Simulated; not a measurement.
InPt:

```
CELL_PARAMETERS angstrom
1.58244 0.91362 4.32863
-1.58244 0.91362 4.32863
0.00000 -1.82725 4.32863
ATOMIC_POSITIONS crystal
Pt 0.00000 0.00000 0.00000
In 0.50000 0.50000 0.50000
```

The cell comes from a database or a generator and needn't be the stable form of this composition.

```yaml
Program: an electronic-structure code
Task: single point
Functional: PBE
Potentials_or_basis: all-electron LAPW, scalar-relativistic
Cutoff: 254 eV (chosen from the basis error)
Basis_error_allowed: 0.001 eV/atom
k_mesh: 10 × 10 × 10
Occupations: fermi-dirac, width 0.05 eV
Spin: no spin polarisation
```

On this cell: pressure -0.4 GPa; largest force under 0.003 eV/Å; band gap on the k mesh none (metal or under the smearing width).

The same run follows on a disturbed copy (atoms moved at random, drawn with an rms of 0.05 Å):

```
CELL_PARAMETERS angstrom
1.58244 0.91362 4.32863
-1.58244 0.91362 4.32863
0.00000 -1.82725 4.32863
ATOMIC_POSITIONS crystal
Pt 0.96986 0.02138 0.00763
In 0.47725 0.51998 0.50635
```

Task: What does the disturbed cell give?

Result: The energy (extrapolated to zero smearing) moves by +1.0 meV/atom; pressure -0.3 GPa; largest force 0.165 eV/Å; band gap on the k mesh none (metal or under the smearing width).

Forces in eV/Å, atoms in the order of the input:
```
Pt   0.033  0.018  0.161
In  -0.033 -0.018 -0.161
```

Stress tensor (GPa, compression positive):
```
-0.60 -0.02  0.02
-0.02 -0.58  0.01
 0.02  0.01  0.20
```

Cost: of two timed runs behind this (PBE single point; inputs of 2 atoms), the shorter needed 84 s of wall time and the longer 10 min, on one thread of Arm Neoverse N1. Launch command: `dft run input.yaml --threads 1 --pin off --max-ram 3072MiB --backend cpu --events-out ev --progress --plain --runs-dir out`. The hosts were shared, so the times are rough. The program was a development build.
